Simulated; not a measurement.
# Ti: a line through an energy map, part 2 of 2

One line of a two-coordinate grid on Ti (P6/mmm, No. 191; 6 atoms in the cell): amplitude of mode 5 (135 cm⁻¹) is varied, at amplitude of mode 4 (113 cm⁻¹) = −0.085 Å.

DFT PBE, scalar-relativistic, plane waves, PAW.

### Step 6. The run at (−0.085 Å, −0.047 Å)

File input.yaml:

```yaml
crystal:
  lattice:
    - [-4.5790987815, 0.0, 0.0]
    - [-2.2895493907, 3.9656158712, 2.8317615652]
    - [-2.2895493907, 3.9656158712, -2.8317615652]
  atoms:
    - { symbol: Ti, position: [0.0, 0.0, 0.0] }
    - { symbol: Ti, position: [0.0, 0.5, 0.5] }
    - { symbol: Ti, position: [0.685272948, 0.5749992983, 0.0916673683] }
    - { symbol: Ti, position: [0.6480603854, 0.0749992983, 0.5916673683] }
    - { symbol: Ti, position: [0.3519396146, 0.4250007017, 0.9083326317] }
    - { symbol: Ti, position: [0.314727052, 0.9250007017, 0.4083326317] }
basis:
  ecutwfc: 520.0
kpoints:
  mp_grid: { grid: [10, 10, 10] }
hamiltonian:
  xc: pbe
  pseudopotentials: { kind: paw, paw: { folder: soft_1 } }
scf:
  occupations: { method: gaussian, width: 0.15 }
output:
  forces: true
  stress: true
  eigenvalues: true
  write_density: true
  write_potential: true
  elf: true
  volumetric_format: npy
```

Started as:

```console
$ dft run input.yaml --threads 4 --pin off --max-ram 8192MiB --backend cpu --events-out ev --progress --plain --runs-dir out
```

Standard output, cut to the lines that bear on the results:

```text
Warning: RAYON_NUM_THREADS=4 ignored (pool sized by the plan → 4); use --threads N
[...]
Pseudopotentials: kind: paw
Pseudopotential: Ti, paw, valence charge 12, recommended cutoff 420 eV (normal), <dir>
Functional definition: PBE
[...]
Crystal: 6 atoms, lattice volume = 102.844 Å³
Basis set: ecut = 520 eV, 2749 PW (Γ), exchange–correlation on 72×90×90 points (8 copies of the dense FFT grid, shifted against one another)
Bands: 44, of which v1, the nominal top of the filled ones, is band 36 counted from 1 (35 counted from 0)
Symmetry: 4 space group operations
Space group: C2/c (ITA 15), of the structure as read, at distance tolerance 4.7e-5 Å
k-points: 282 of 1000
[...]
SCF iter   1: F=—  HF=-14999.319202 eV  |F-HF|=—  |Δ(HF+E_count)|=         —  Δρ=6.06e-2  dr2=4.26e0  ethr=3.10e-3  ⟨swp⟩=6.0  Hψ=42711  notcnv=0
[...]
SCF iter   9: F=-14998.042677 eV  HF=-14998.042677 eV  |F-HF|=1.08e-9  |Δ(HF+E_count)|=   8.67e-9  Δρ=1.29e-6  dr2=1.90e-9  ethr=1.39e-10  ⟨swp⟩=6.3  Hψ=59074  notcnv=0
[...]
SCF converged after 9 iterations
Free energy (F): -14998.042677 eV
[...]
E sigma→0 (E₀):  -14998.009132 eV
Entropy (-TS):   -0.067090 eV (-11.182 meV/atom)
Fermi energy:    13.357033 eV
[...]
--- Forces (eV/Å), atoms counted from 1 ---
  atom   1  Ti     0.03286453    -0.00000000    -0.00000000
  atom   2  Ti    -0.03286453     0.00000000     0.00000000
  atom   3  Ti     0.15792807    -0.07507180     0.13041597
  atom   4  Ti    -0.15792807    -0.07507180     0.13041597
  atom   5  Ti     0.15792807     0.07507180    -0.13041597
  atom   6  Ti    -0.15792807     0.07507180    -0.13041597
[...]
--- Stress (GPa, compression-positive) ---
        0.409522      -0.000000      -0.000000
       -0.000000      -0.237966      -0.028350
       -0.000000      -0.028350      -0.017126
  P = ⅓ Tr σ = 0.0515 GPa (0.515 kbar)
--- Band table (eV; the first three rows and the last of 282) ---
[...]
```

Run time: 28 s. Hardware: 4 threads of Intel Xeon Platinum 8488C (Sapphire Rapids), shared host; peak memory 1.4 GiB.

Axes a, b and c in the maps are those of this run's conventional cell (a, b, c = 9.746, 4.579, 5.664 Å).

Density in a lattice plane of the grid's cell (edges 9.75 and 5.66 Å, at 0.000 of the third edge), which holds Ti.

Ten even steps from '0' (0.17 e/Å³) to '9' (12.22 e/Å³):
```
400000000000000596000015
000000000000001651000000
000000000100000100000000
000000015610000000000000
451000069500000000000000
950000153000000035100005
400000000000000596000015
000000000000001651000000
000000000100000100000000
000000015610000000000000
451000069500000000000000
950000153000000035100005
```
Columns run along the first of these edges and rows up along the second, over one cell in 24 and 12 even steps from the bottom left corner. Atoms in the plane (fractional): Ti at (0.00, 0.00), Ti at (0.00, 0.50), Ti at (0.67, 0.91), Ti at (0.67, 0.41), Ti at (0.33, 0.09), Ti at (0.33, 0.59).

ELF in the same plane.

Ten even steps from ' ' (0.10) to '@' (0.77):
```
@@++  **==  --==....==****..--@@##@@==  ::  ##@@
..  ++**--    ....      ..  %%@@@@++  --..  ====
        ::==--  ::**==      ==**::  --==::      
..====  ..--  ++@@@@##  ..      ....    --**++  
@@@@##  ::  ==@@##@@--..****==....==--  ==**  ++
**@@==  --  ##@@@@==  ##@@##  ==@@@@##  --  ==@@
@@++  **==  --==....==****..--@@##@@==  ::  ##@@
..  ++**--    ....      ..  ##@@@@++  --..  ====
        ::==--  ::**==      ==**::  --==::      
..====  ..--  ++@@@@##  ..      ....    --**++  
@@@@##  ::  ==@@##@@--..****==....==--  ==**  ++
**@@==  --  ##@@@@==  ##@@##  ==@@@@##  --  ==@@
```
Columns run along the first of these edges and rows up along the second, over one cell in 24 and 12 even steps from the bottom left corner. Atoms in the plane (fractional): Ti at (0.00, 0.00), Ti at (0.00, 0.50), Ti at (0.67, 0.91), Ti at (0.67, 0.41), Ti at (0.33, 0.09), Ti at (0.33, 0.59).

Both are smooth fields of the valence electrons: close to the nuclei they are not physical.

Maxima of ELF outside the ion cores: 0.77 between the atoms, 1.9 Å from Ti.

That is 43 meV from the zero.

### Step 7. Grid point (−0.085 Å, 0.000 Å)

File input.yaml:

```yaml
crystal:
  lattice:
    - [-4.5790987815, 0.0, 0.0]
    - [-2.2895493907, 3.9656158712, 2.8317615652]
    - [-2.2895493907, 3.9656158712, -2.8317615652]
  atoms:
    - { symbol: Ti, position: [0.0, 0.0, 0.0] }
    - { symbol: Ti, position: [0.0, 0.5, 0.5] }
    - { symbol: Ti, position: [0.685272948, 0.5833333333, 0.0833333333] }
    - { symbol: Ti, position: [0.6480603854, 0.0833333333, 0.5833333333] }
    - { symbol: Ti, position: [0.3519396146, 0.4166666667, 0.9166666667] }
    - { symbol: Ti, position: [0.314727052, 0.9166666667, 0.4166666667] }
basis:
  ecutwfc: 520.0
kpoints:
  mp_grid: { grid: [10, 10, 10] }
hamiltonian:
  xc: pbe
  pseudopotentials: { kind: paw, paw: { folder: soft_1 } }
scf:
  occupations: { method: gaussian, width: 0.15 }
output:
  forces: true
  stress: true
  eigenvalues: true
```

Started as:

```console
$ dft run input.yaml --threads 4 --pin off --max-ram 8192MiB --backend cpu --events-out ev --progress --plain --runs-dir out
```

Standard output, cut to the lines that bear on the results:

```text
Warning: RAYON_NUM_THREADS=4 ignored (pool sized by the plan → 4); use --threads N
[...]
[... 3 set-up lines as earlier in the session ...]
[...]
Crystal: 6 atoms, lattice volume = 102.844 Å³
Basis set: ecut = 520 eV, 2749 PW (Γ), exchange–correlation on 72×90×90 points (8 copies of the dense FFT grid, shifted against one another)
Bands: 44, of which v1, the nominal top of the filled ones, is band 36 counted from 1 (35 counted from 0)
Symmetry: 8 space group operations
Space group: Ibam (ITA 72), of the structure as read, at distance tolerance 4.7e-5 Å
k-points: 171 of 1000
[...]
SCF iter   1: F=—  HF=-14999.337613 eV  |F-HF|=—  |Δ(HF+E_count)|=         —  Δρ=6.07e-2  dr2=4.29e0  ethr=3.10e-3  ⟨swp⟩=6.0  Hψ=25756  notcnv=0
[...]
SCF iter   9: F=-14998.054867 eV  HF=-14998.054867 eV  |F-HF|=1.14e-9  |Δ(HF+E_count)|=   8.43e-9  Δρ=1.31e-6  dr2=1.99e-9  ethr=1.39e-10  ⟨swp⟩=3.0  Hψ=19469  notcnv=0
[...]
SCF converged after 9 iterations
Free energy (F): -14998.054867 eV
[...]
E sigma→0 (E₀):  -14998.021422 eV
Entropy (-TS):   -0.066890 eV (-11.148 meV/atom)
Fermi energy:    13.361078 eV
[...]
--- Forces (eV/Å), atoms counted from 1 ---
  atom   1  Ti    -0.00000000     0.00000000    -0.00000000
  atom   2  Ti     0.00000000     0.00000000     0.00000000
  atom   3  Ti     0.16892479    -0.07651940     0.00000000
  atom   4  Ti    -0.16892479    -0.07651940    -0.00000000
  atom   5  Ti     0.16892479     0.07651940     0.00000000
  atom   6  Ti    -0.16892479     0.07651940    -0.00000000
[...]
--- Stress (GPa, compression-positive) ---
        0.427853      -0.000000      -0.000000
       -0.000000      -0.188163       0.000000
       -0.000000       0.000000      -0.136287
  P = ⅓ Tr σ = 0.0345 GPa (0.345 kbar)
--- Band table (eV; the first three rows and the last of 171) ---
[...]
```

It took 12 s on 4 threads of Intel Xeon Platinum 8488C (Sapphire Rapids), shared host; peak memory 1.1 GiB.

That is 30 meV from the zero.

### Step 8. The line in numbers

What follows sums up all 2 parts.

| amplitude of mode 5 (135 cm⁻¹), largest displacement (Å) | step | energy (meV) | slope (meV per Å) | pressure (GPa) | largest force on an atom (eV/Å) |
| --- | --- | --- | --- | --- | --- |
| −0.118 | 3 | 110 | −1396 | 0.153 | 0.371 |
| −0.094 | 4 | 81 | −1092 | 0.107 | 0.310 |
| −0.071 | 5 | 58 | −800 | 0.074 | 0.257 |
| −0.047 | 6 | 43 | −522 | 0.051 | 0.218 |
| −0.024 | – | 33 | −257 | 0.039 | 0.194 |
| 0.000 | 7 | 30 | 0 | 0.034 | 0.185 |
| 0.024 | – | 33 | 257 | 0.039 | 0.194 |
| 0.047 | – | 43 | 522 | 0.051 | 0.218 |
| 0.071 | – | 58 | 800 | 0.074 | 0.257 |
| 0.094 | – | 81 | 1092 | 0.107 | 0.310 |
| 0.118 | – | 110 | 1396 | 0.153 | 0.371 |

Energies count from the relaxed high-symmetry cell. Rows without a step come from runs not printed here or follow by symmetry. Slopes come from the forces (and the stress, where the cell changes), not from differences of energies.

In words: The lowest point of the line is at 0.000 Å, 30 meV from the zero. Energies and slopes round the minimum, fitted together, put the minimum at 0.0000 Å, with a curvature of about 11000 meV per Å². The highest point computed, at −0.118 Å, lies 79 meV above the lowest. This is one cut through a surface in two coordinates; the map's lowest point lies off it. With the other coordinates free, the energies away from the reference would be the same or lower.
